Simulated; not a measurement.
## Molecular dynamics of P8N8F15, charge +1

Input:

```yaml
crystal:
  lattice:
    - [0.0, 5.4876, 4.9572]
    - [0.0, -5.4876, 4.9572]
    - [8.8638, 0.0, -4.9572]
  atoms:
    - { symbol: P, position: [0.0645, 0.4355, 0.5] }
    - { symbol: P, position: [0.6855, 0.3145, 0.5] }
    - { symbol: "N", position: [0.559, 0.144, 0.5] }
    - { symbol: "N", position: [0.394, 0.809, 0.5] }
    - { symbol: F, position: [0.572, 0.371, 0.375] }
    - { symbol: F, position: [0.121, 0.322, 0.375] }
    - { symbol: F, position: [0.697, 0.496, 0.625] }
    - { symbol: P, position: [0.5645, 0.9355, 0.5] }
    - { symbol: P, position: [0.1855, 0.8145, 0.5] }
    - { symbol: "N", position: [0.059, 0.644, 0.5] }
    - { symbol: "N", position: [0.894, 0.309, 0.5] }
    - { symbol: F, position: [0.746, 0.947, 0.625] }
    - { symbol: F, position: [0.072, 0.871, 0.375] }
    - { symbol: F, position: [0.621, 0.822, 0.375] }
    - { symbol: F, position: [0.197, 0.996, 0.625] }
    - { symbol: P, position: [0.5645, 0.4355, 0.0] }
    - { symbol: P, position: [0.1855, 0.3145, 0.0] }
    - { symbol: "N", position: [0.059, 0.144, 0.0] }
    - { symbol: "N", position: [0.894, 0.809, 0.0] }
    - { symbol: F, position: [0.746, 0.447, 0.125] }
    - { symbol: F, position: [0.072, 0.371, 0.875] }
    - { symbol: F, position: [0.621, 0.322, 0.875] }
    - { symbol: F, position: [0.197, 0.496, 0.125] }
    - { symbol: P, position: [0.0645, 0.9355, 0.0] }
    - { symbol: P, position: [0.6855, 0.8145, 0.0] }
    - { symbol: "N", position: [0.559, 0.644, 0.0] }
    - { symbol: "N", position: [0.394, 0.309, 0.0] }
    - { symbol: F, position: [0.246, 0.947, 0.125] }
    - { symbol: F, position: [0.572, 0.871, 0.875] }
    - { symbol: F, position: [0.121, 0.822, 0.875] }
    - { symbol: F, position: [0.697, 0.996, 0.125] }
total_charge: 1
basis:
  ecutwfc: 420.0
kpoints:
  mp_grid: { grid: [1, 1, 1] }
hamiltonian:
  xc: pbe
  dispersion: d3bj
scf:
  occupations: { method: fermi_dirac, width: 0.05 }
  lower_state_search: "off"
md:
  timestep: 1
  n_steps: 200
  ensemble: nvt_langevin
  temperature: 900.0
  initial_velocities: maxwell_boltzmann
  seed: 941897
  friction: 0.05
```

Command:

```bash
$ dft run input.yaml --threads 1 --pin off --max-ram 3072MiB --backend cpu --events-out ev --progress --plain --runs-dir out
```

It starts from an unrelaxed structure (largest force component 4.98 eV/Å).

Output, in part (step lines):

```
md step     0: t =     0.00 fs  T =   871.0 K  F+E_penalty+E_count = -21253.54868376 eV  E_kin = 3.490020 eV  (14 SCF iters)
md step     1: t =     1.00 fs  T =   924.7 K  F+E_penalty+E_count = -21253.54902262 eV  E_kin = 3.705441 eV  (12 SCF iters)
md step     2: t =     2.00 fs  T =  1035.7 K  F+E_penalty+E_count = -21253.59931934 eV  E_kin = 4.150170 eV  (12 SCF iters)
md step     3: t =     3.00 fs  T =  1136.7 K  F+E_penalty+E_count = -21253.72490109 eV  E_kin = 4.554819 eV  (11 SCF iters)
md step     4: t =     4.00 fs  T =  1221.2 K  F+E_penalty+E_count = -21253.93021719 eV  E_kin = 4.893363 eV  (10 SCF iters)
md step     5: t =     5.00 fs  T =  1111.6 K  F+E_penalty+E_count = -21254.15418083 eV  E_kin = 4.454376 eV  (7 SCF iters)
md step     6: t =     6.00 fs  T =  1065.7 K  F+E_penalty+E_count = -21254.35887220 eV  E_kin = 4.270376 eV  (7 SCF iters)
md step     7: t =     7.00 fs  T =  1161.3 K  F+E_penalty+E_count = -21254.57791373 eV  E_kin = 4.653233 eV  (8 SCF iters)
[... lines left out ...]
```

The steps, from the saved trajectory:

```tsv
time (fs)	T (K)	potential energy less start (eV)
0.0	871	0.000
6.0	1066	-0.810
12.0	1513	-1.562
18.0	1211	-0.802
24.0	933	0.089
30.0	879	-0.013
36.0	801	0.031
42.0	1257	-1.338
48.0	1156	-0.833
54.0	896	-1.043
60.0	824	-1.198
66.0	820	-0.861
72.0	899	-0.816
78.0	966	-1.464
84.0	987	-1.041
90.0	792	-0.897
96.0	895	-1.193
102.0	788	-1.370
108.0	871	-1.585
114.0	794	-1.203
120.0	713	-1.072
126.0	822	-1.059
132.0	759	-0.708
138.0	860	-0.602
144.0	784	-0.912
150.0	861	-1.539
156.0	1029	-1.716
162.0	882	-1.365
168.0	834	-1.293
174.0	1002	-1.784
180.0	780	-1.503
186.0	1102	-1.326
192.0	854	-0.886
198.0	1202	-1.534
```

All steps were run. A run of 0.2 ps of so small a system gives no equilibrium averages. Limits of this set-up: coarse k mesh, charged cell in a uniform background, uncorrected.

Mean squared displacements from the first frame to the last, about the centre of mass: P 0.06 Å², N 0.11 Å², F 0.19 Å².

Last frame:

```xyz
31
Lattice="0.0000 5.4876 4.9572 0.0000 -5.4876 4.9572 8.8638 0.0000 -4.9572" Properties=species:S:1:pos:R:3
P 4.168 -2.444 0.102
P 4.370 1.678 2.514
N 4.815 2.048 1.133
N 4.685 -2.638 3.562
F 3.224 0.739 2.514
F 4.516 -0.999 0.512
F 5.567 0.900 3.110
P 4.657 -2.216 5.090
P 4.533 -3.804 2.633
N 4.472 -3.667 1.035
N 4.125 3.006 3.473
F 5.830 -1.219 5.470
F 3.324 -4.815 2.850
F 3.447 -1.389 5.333
F 5.893 -4.662 2.716
P 0.214 0.633 4.895
P 0.242 -0.780 2.539
N 0.244 -0.700 0.937
N -0.088 0.658 8.312
F 1.466 1.619 5.231
F 8.119 -1.832 -1.857
F 7.949 1.749 0.338
F 1.529 -1.533 2.980
P 0.058 -4.821 5.006
P 0.045 -0.676 7.510
N 0.195 -0.549 5.866
N 0.117 0.627 3.288
F 0.967 -3.538 5.037
F 7.746 -1.658 3.075
F 7.590 -4.028 0.583
F 1.389 -1.577 7.868
```

Time of the run: 15 min on 1 thread of Arm Neoverse V1, on a shared host, peak memory 0.53 GiB.
